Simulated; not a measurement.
# Fe²⁺ in [Ar] 3d6: an all-electron calculation

Aim: the levels, the sizes of the orbitals and the parts of the energy of the iron ion Fe2+.

Method: scalar-relativistic Kohn-Sham, r2SCAN, spin-polarised, spherical densities, finite nucleus; open shells are filled with parallel spins first. Code: a radial shooting solver on a logarithmic mesh, Libxc functionals.

### Step 1. The atom as given

* element: iron (Z = 26)
* charge: +2
* electrons: 24
* configuration: [Ar] 3d6
* nuclear rms radius: 3.7377 fm

Outer shells as boxes (Hund's rule):

Fe²⁺
```
[Ar] core
3d [↑↓][↑ ][↑ ][↑ ][↑ ]
```

### Step 2. The calculation

Input:

```text
Z 26
configuration [Ar] 3d6 4s0 4p0 4d0 4f0
relativity scalar-relativistic
functional r2scan,r2scan
spin polarised
nucleus finite rms 3.7377 fm
c 137.035999084
```

What does the calculation give?

The runs gave:

| quantity | value |
| --- | --- |
| total energy | -1271.91652 hartree |
| exchange-correlation share of it | 4.37 % |
| −T/E | 1.0120 |
| highest occupied level | 3d down, -22.289 eV |
| most extended occupied level | 3d down, <r> = 1.12 bohr |
| radius at density 0.001 e/bohr³ | 3.01 bohr |
| maxima of the radial density | 3 |
| ionisation energy, NIST | 30.65 (exp.) eV |

**Reading.** The radial density shows 3 maxima for 3 occupied principal shells. Relativity lifts −T/E to 1.012. The top level binds by 22.289 eV, 73 % of the NIST ionisation energy of 30.65 eV; the potential of a semilocal functional falls off too fast, so its top eigenvalue is too shallow. Open shells are spherical and high-spin; term and fine-structure splittings are not resolved.

**Sources of the measured values.**

From NIST: ionisation energy of Fe²⁺ 30.651 ± 0.012 eV.

Time and hardware: the run behind this needed 0.15 s of wall time on one thread (processor not recorded).
